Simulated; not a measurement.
# MgB2 (P6/mmm): all-electron equation of state, by script

Where is the equilibrium volume of MgB2 (P6/mmm) with all electrons, and how stiff is it? A script is to give an all-electron equation of state; the system is MgB2 (P6/mmm).

Computed with an electronic-structure code, driven from Python. Level of theory: DFT PBE, all-electron LAPW.

**1. The system**

The structure is hexagonal, space group P6/mmm (No. 191). The conventional cell has a = 3.085 Å, b = 3.085 Å, c = 3.523 Å, α = 90.00°, β = 90.00°, γ = 120.00°. Around Mg (site symmetry 6/mmm) lie 12 B at 2.51 Å. B (site symmetry -6m2) has 3 B at 1.78 Å and 6 Mg at 2.51 Å in its first shell of neighbours.

The script holds or builds the structure itself.

**2. The script**

Contents of eos_lapw_mgb2.py:

```python
# -*- coding: utf-8 -*-
"""All-electron equation of state of MgB2."""

import warnings

import dft as az
from ase.eos import EquationOfState
from ase.units import GPa
import numpy as np

params = {
    "smearing": "Fermi-Dirac",
    "kgrid": (13, 13, 10),
}

vectors0 = np.array([
    [3.085, 0.0, 0.0],
    [-1.5425, 2.67169, 0.0],
    [0.0, 0.0, 3.523],
])
sites = [
    ("Mg", [0.0, 0.0, 0.0]),
    ("B", [1 / 3, 2 / 3, 0.5]),
    ("B", [2 / 3, 1 / 3, 0.5]),
]


def build(cell):
    crystal = az.Crystal(lattice=az.Lattice.of(cell))
    for symbol, position in sites:
        crystal = crystal.atom(symbol, position)
    return crystal


def main():
    warnings.simplefilter("ignore", az.DeckWarning)

    volumes, energies = [], []
    for scale in np.linspace(0.92, 1.08, 5):
        cell = vectors0 * scale ** (1 / 3)
        calculation = build(cell).calculation()
        calculation = calculation.functional(az.Functional.PBE)
        calculation = calculation.occupations(params["smearing"])
        calculation = calculation.kpoints(*params["kgrid"]).pseudopotentials("all_electron", lapw=True)
        rep = calculation.run(threads=1, backend="cpu").report
        volumes.append(abs(np.linalg.det(cell)) / len(sites))
        energies.append(rep["free_energy_ev"] / len(sites))
        print(f"{scale:.3f} {volumes[-1]:9.4f} A^3/atom {energies[-1]:16.5f} eV/atom  (estimated basis error {1000 * rep['lapw_basis_errors']['total_ev_per_atom']:.2f} meV/atom)")
    v0, e0, bulk = EquationOfState(volumes, energies, eos="birchmurnaghan").fit()
    print(f"V0 = {v0:.4f} A^3/atom, B0 = {bulk / GPa:.1f} GPa")


if __name__ == "__main__":
    main()
```

**3. The input behind the calls**

The engine receives this input (first run):

```yaml
crystal:
  lattice:
    - [3.000436528885171, 0.0, 0.0]
    - [-1.5002182644425854, 2.5984558411206553, 0.0]
    - [0.0, 0.0, 3.42643043476903]
  atoms:
    - { symbol: Mg, position: [0.0, 0.0, 0.0] }
    - { symbol: B, position: [0.3333333333333333, 0.6666666666666666, 0.5] }
    - { symbol: B, position: [0.6666666666666666, 0.3333333333333333, 0.5] }
kpoints:
  mp_grid:
    grid: [13, 13, 10]
hamiltonian:
  xc: pbe
  pseudopotentials:
    kind: all_electron
    lapw: {}
scf:
  occupations:
    method: fermi_dirac
```

**4. Running it**

On the command line:

```bash
python eos_lapw_mgb2.py
```

What it wrote:

```text
0.920    8.9047 A^3/atom      -2268.02933 eV/atom  (estimated basis error 0.13 meV/atom)
0.960    9.2919 A^3/atom      -2268.05170 eV/atom  (estimated basis error 0.13 meV/atom)
1.000    9.6790 A^3/atom      -2268.05672 eV/atom  (estimated basis error 0.13 meV/atom)
1.040   10.0662 A^3/atom      -2268.04736 eV/atom  (estimated basis error 0.14 meV/atom)
1.080   10.4534 A^3/atom      -2268.02605 eV/atom  (estimated basis error 0.14 meV/atom)
V0 = 9.6096 A^3/atom, B0 = 152.3 GPa
```

It took 95 s on 1 thread of Arm Neoverse V1, shared host; peak memory 0.52 GiB.

**5. Inputs of later runs**

The engine's inputs for some of the other runs:

Run 2, against run 1:

```diff
@@ -3,3 +3,3 @@
-    - [3.000436528885171, 0.0, 0.0]
-    - [-1.5002182644425854, 2.5984558411206553, 0.0]
-    - [0.0, 0.0, 3.42643043476903]
+    - [3.0433056997238004, 0.0, 0.0]
+    - [-1.5216528498619002, 2.6355816547471895, 0.0]
+    - [0.0, 0.0, 3.475386055146499]
```

Run 3, against run 1:

```diff
@@ -3,3 +3,3 @@
-    - [3.000436528885171, 0.0, 0.0]
-    - [-1.5002182644425854, 2.5984558411206553, 0.0]
-    - [0.0, 0.0, 3.42643043476903]
+    - [3.085, 0.0, 0.0]
+    - [-1.5425, 2.67169, 0.0]
+    - [0.0, 0.0, 3.523]
```

Run 4, against run 1:

```diff
@@ -3,3 +3,3 @@
-    - [3.000436528885171, 0.0, 0.0]
-    - [-1.5002182644425854, 2.5984558411206553, 0.0]
-    - [0.0, 0.0, 3.42643043476903]
+    - [3.1255967607852466, 0.0, 0.0]
+    - [-1.5627983803926233, 2.706847847592329, 0.0]
+    - [0.0, 0.0, 3.5693605796584844]
```

**6. What each run gave**

One row for each of the 5 runs:

| run | volume (Å³/atom) | energy from run 3 (meV/atom) | SCF cycles | CPU time (s) |
| --- | --- | --- | --- | --- |
| 1 | 8.905 | 27.39 | 8 | 19 |
| 2 | 9.292 | 5.02 | 8 | 19 |
| 3 | 9.679 | 0.00 | 8 | 19 |
| 4 | 10.066 | 9.36 | 8 | 19 |
| 5 | 10.453 | 30.67 | 8 | 18 |

Energies are free energies F = E - TS of the smeared occupations. 

**7. Summary of results**

| quantity | value |
| --- | --- |
| runs compared | 5 |
| range of energy | 30.67 meV/atom |
| lowest point, volume (Å³/atom) | 9.679 |
| equilibrium volume (fit) | 9.61 Å³/atom |
| bulk modulus (fit) | 152 GPa |

A third-order Birch-Murnaghan fit through the 5 points has its minimum at 9.61 Å³ an atom, 0.7 % below the typed cell, with a bulk modulus of 152 GPa and dB/dP = 3.6. From that minimum the energy rises by 27.6 meV an atom on the compressed side and 30.9 meV on the expanded side. What to keep in mind:
- All-electron totals depend on functional, relativistic treatment and basis; only differences at equal settings carry meaning.
- Shape and fractional positions are held along the curve, so the bulk modulus is an upper value where they are free to relax.
